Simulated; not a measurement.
# [SnMe3]- (C₃H₉Sn−): single points with varied inputs

How do the results and run time of [SnMe3]- (C₃H₉Sn−) respond when the settings are drawn wide?

Computed with an electronic-structure code, Gaussian basis. Level: the settings change from run to run.

1 further run of the same task is left out (set aside as unsound or not needed).

**1. The geometry**

An earlier PBE0-D4/def2-SVPD relaxation fixed the geometry. Sn takes a core potential in def2 sets; no spin-orbit term is included.

13 atoms, charge -1, spin multiplicity 1.

Atoms are counted from 1 here; the program's logs count them from 0.

Bond lengths: Sn1–C2 2.253 Å, Sn1–C6 2.253 Å, Sn1–C10 2.253 Å, C2–H3 1.103 Å, C2–H4 1.105 Å, C2–H5 1.103 Å, C6–H7 1.105 Å, C6–H8 1.103 Å, C6–H9 1.103 Å, C10–H11 1.103 Å, C10–H12 1.103 Å, C10–H13 1.105 Å. Angles: C2–Sn1–C6 92.8°, C2–Sn1–C10 92.7°, C6–Sn1–C10 92.6°, Sn1–C2–H3 111.6°, Sn1–C2–H4 110.0°, Sn1–C2–H5 111.0°, H3–C2–H4 108.2°, H3–C2–H5 107.9°, H4–C2–H5 108.1°, Sn1–C6–H7 110.0°, Sn1–C6–H8 111.2°, Sn1–C6–H9 111.3°, H7–C6–H8 108.1°, H7–C6–H9 108.2°, H8–C6–H9 107.9°, Sn1–C10–H11 111.0°, Sn1–C10–H12 111.6°, Sn1–C10–H13 110.0° and more.

**2. SPW92/def2-SVPD**

in.yaml

```yaml
crystal:
  periodic: [false, false, false]
  atoms:
    - {symbol: Sn, position_ang: [0.005259, 0.003649, 1.294533]}
    - {symbol: C, position_ang: [1.885278, -0.003884, 0.052513]}
    - {symbol: H, position_ang: [2.536189, 0.852070, 0.297047]}
    - {symbol: H, position_ang: [1.629852, 0.052465, -1.020747]}
    - {symbol: H, position_ang: [2.464351, -0.927932, 0.218918]}
    - {symbol: C, position_ang: [-0.939889, 1.631990, 0.056465]}
    - {symbol: H, position_ang: [-0.833726, 1.400096, -1.018394]}
    - {symbol: H, position_ang: [-0.459887, 2.606784, 0.246304]}
    - {symbol: H, position_ang: [-2.014707, 1.734281, 0.281573]}
    - {symbol: C, position_ang: [-0.943598, -1.627014, 0.062268]}
    - {symbol: H, position_ang: [-2.033202, -1.665090, 0.230053]}
    - {symbol: H, position_ang: [-0.527633, -2.617390, 0.311736]}
    - {symbol: H, position_ang: [-0.768298, -1.440035, -1.012268]}
basis:
  gaussian: {orbitals: def2-SVPD}
total_charge: -1
hamiltonian: {xc: {name: SPW92}}
```

On the command line:

```sh
dft run in.yaml --threads 4 --pin off --events-out ev --progress --plain --max-ram 3916MiB
```

Log:

```text
Functional definition: SPW92
  name "SPW92"
  cite "Dirac, Proc. Camb. Phil. Soc. 26, 376 (1930) doi:10.1017/S0305004100016108"
  cite "Slater, Phys. Rev. 81, 385 (1951) doi:10.1103/PhysRev.81.385"
  cite "Perdew & Wang, Phys. Rev. B 45, 13244 (1992) doi:10.1103/PhysRevB.45.13244"
  exchange = slater_x
  correlation = pw_c
1436 factors; their error is unknown
mean field evaluation 1: about -9032.7855 eV, gradient 7.4e1 eV
mean field evaluation 2: about -8991.2418 eV, gradient 1.3e2 eV
mean field evaluation 4: about -9046.7182 eV, gradient 5.9e0 eV
mean field evaluation 8: about -9046.8233 eV, gradient 1.1e-1 eV
mean field evaluation 16: about -9046.7745 eV, gradient 3.9e-4 eV
mean field -9046.77448893 eV, -332.4628303443 hartree, gradient 1.7e-5 eV, S^2 0.000000; 0 other end points of the search recorded, 0 dependent functions left out
reference -9046.77454726 eV, -332.4628324878 hartree; 25, 25 occupied and 139, 139 virtual orbitals, 1436 factors
Total energy: -9046.77454726 eV, -332.4628324878 hartree
```

Wall time 1 s (4 threads of Arm Neoverse V1, shared host).

**3. LC-wPBE/def2-TZVPD**

Set apart from the defaults: unrestricted orbitals.

Edit in.yaml of step 2 so:

```diff
@@ -17,4 +17,6 @@
 basis:
-  gaussian: {orbitals: def2-SVPD}
+  gaussian: {orbitals: def2-TZVPD}
 total_charge: -1
-hamiltonian: {xc: {name: SPW92}}
+magnetization: {spin_polarized: true, initial_magnetization: 0}
+hamiltonian: {xc: {name: LC-wPBE}}
+output: {forces: true}
```

Same command.

Log:

```text
Functional definition: LC-wPBE
  name "LC-wPBE"
  cite "Vydrov & Scuseria, J. Chem. Phys. 125, 234109 (2006) doi:10.1063/1.2409292"
  cite "Heyd & Scuseria, J. Chem. Phys. 120, 7274 (2004) doi:10.1063/1.1668634"
  cite "Ernzerhof & Perdew, J. Chem. Phys. 109, 3313 (1998) doi:10.1063/1.476928"
  cite "Perdew, Burke & Ernzerhof, Phys. Rev. Lett. 77, 3865 (1996) doi:10.1103/PhysRevLett.77.3865"
  parent pbe
  parameter omega = 0.4/bohr
  exchange = pbe_x_sr(omega) + exact_x_lr(omega)
  correlation = pbe_c
1385 factors; their error is unknown
747 factors; integrals over basis functions are off by at most 1.3e-5 eV
mean field evaluation 1: about -9086.2260 eV, gradient 2.9e1 eV
mean field evaluation 2: about -9087.9640 eV, gradient 2.2e1 eV
mean field evaluation 4: about -9090.2447 eV, gradient 8.6e-1 eV
mean field evaluation 8: about -9090.2125 eV, gradient 3.4e-1 eV
mean field evaluation 16: about -9090.2129 eV, gradient 3.6e-5 eV
mean field -9090.21292413 eV, -334.0591633942 hartree, gradient 3.6e-5 eV, S^2 0.000000; 0 other end points of the search recorded, 0 dependent functions left out
the calculation of the forces begins
reference -9090.21292414 eV, -334.0591633946 hartree; 25, 25 occupied and 223, 223 virtual orbitals, 1385 factors
Total energy: -9090.21292414 eV, -334.0591633946 hartree
Atom 0 at     0.005259     0.003649     1.294533 Å, force    -0.004328    -0.002412    -0.690074 eV/Å
Atom 1 at     1.885278    -0.003884     0.052513 Å, force    -0.006391    -0.008093    -0.017217 eV/Å
Atom 2 at     2.536189     0.852070     0.297047 Å, force    -0.167344    -0.223149    -0.050650 eV/Å
Atom 3 at     1.629852     0.052465    -1.020747 Å, force     0.062311    -0.017192     0.327740 eV/Å
Atom 4 at     2.464351    -0.927932     0.218918 Å, force    -0.146664     0.247329    -0.028763 eV/Å
Atom 5 at    -0.939889     1.631990     0.056465 Å, force     0.008666    -0.004255    -0.018340 eV/Å
Atom 6 at    -0.833726     1.400096    -1.018394 Å, force    -0.025130     0.057195     0.328811 eV/Å
Atom 7 at    -0.459887     2.606784     0.246304 Å, force    -0.130921    -0.253727    -0.035578 eV/Å
Atom 8 at    -2.014707     1.734281     0.281573 Å, force     0.280655    -0.022446    -0.044665 eV/Å
Atom 9 at    -0.943598    -1.627014     0.062268 Å, force    -0.002374     0.012107    -0.019006 eV/Å
Atom 10 at    -2.033202    -1.665090     0.230053 Å, force     0.287395     0.002412    -0.028485 eV/Å
Atom 11 at    -0.527633    -2.617390     0.311736 Å, force    -0.110169     0.255894    -0.051600 eV/Å
Atom 12 at    -0.768298    -1.440035    -1.012268 Å, force    -0.045706    -0.043663     0.327826 eV/Å
Dipole moment:     0.000377     0.000108    -0.100365 e Å
```

Wall time 7.5 s (4 threads of Arm Neoverse V1, shared host); peak memory 0.72 GiB.

Largest force 0.690 eV/Å, ⟨S²⟩ 0.000.

**4. MP2/x2c-TZVPPall**

This run has correlated electrons set to all.

Edit in.yaml of step 3 so:

```diff
@@ -17,6 +17,6 @@
 basis:
-  gaussian: {orbitals: def2-TZVPD}
+  gaussian: {orbitals: x2c-TZVPPall}
 total_charge: -1
-magnetization: {spin_polarized: true, initial_magnetization: 0}
-hamiltonian: {xc: {name: LC-wPBE}}
-output: {forces: true}
+hamiltonian: {xc: {name: HF}}
+correlation: {method: mp2, electrons: all}
+scf: {omitted_lower_state_checks: [starts]}
```

Launched as before.

Log:

```text
Functional definition: HF
  name "HF"
  cite "Fock, Z. Phys. 61, 126 (1930) doi:10.1007/BF01340294"
  parent pbe
  exchange = exact_x
  correlation = 0
these checks for a lower state are left out or cut short: starts
1813 factors; integrals over basis functions are off by at most 1.2e-3 eV
mean field evaluation 1: about -171233.4881 eV, gradient 3.0e1 eV
mean field evaluation 2: about -171233.5406 eV, gradient 3.0e1 eV
mean field evaluation 4: about -171236.2554 eV, gradient 3.8e0 eV
mean field evaluation 8: about -171236.3183 eV, gradient 2.4e-1 eV
mean field -171236.31876220 eV, -6292.8186463654 hartree, gradient 1.7e-6 eV, S^2 0.000000; 0 other end points of the search recorded, 0 dependent functions left out
reference -171236.31876220 eV, -6292.8186463654 hartree; 39, 39 occupied and 240, 240 virtual orbitals, 1813 factors
second order -29.68100848 eV of doubles, -0.00000000 eV of singles
Total energy: -171265.99977068 eV, -6293.9094033085 hartree
Relativity: scalar
Checks for a lower state left out: starts
```

It took 8.5 s on 4 threads of Arm Neoverse V1, shared host; peak memory 0.88 GiB.

**5. All runs side by side**

| level | charge | multiplicity | geometry | functions | energy (eV) | time |
| --- | --- | --- | --- | --- | --- | --- |
| SPW92/def2-SVPD | -1 | 1 | relaxed | 164 | -9046.775 | 1 s |
| LC-wPBE/def2-TZVPD | -1 | 1 | relaxed | 248 | -9090.213 | 7.5 s |
| MP2/x2c-TZVPPall | -1 | 1 | relaxed | 279 | -171266.000 | 8.5 s |

**6. Outcome**

```
                                         quantity                    value
                                             runs                        3
                                         quickest     SPW92/def2-SVPD, 1 s
                                          slowest  MP2/x2c-TZVPPall, 8.5 s
spread of total energies, same state and geometry              162219.2 eV
```

Run time spans a factor of 9, from SPW92/def2-SVPD to MP2/x2c-TZVPPall. The jobs differ in tasks and options as well as level. The totals spread over 162219 eV; they can't be compared across methods or bases. Some of these runs are scalar-relativistic and others not, which shifts the totals of all-electron atoms past neon by eV; core potentials, where a basis has them, take the core out of the total altogether. At the PBE0-D4/def2-SVPD geometry and in the same state, runs without warnings or point charges leave forces up to 0.69 eV/Å (LC-wPBE/def2-TZVPD).
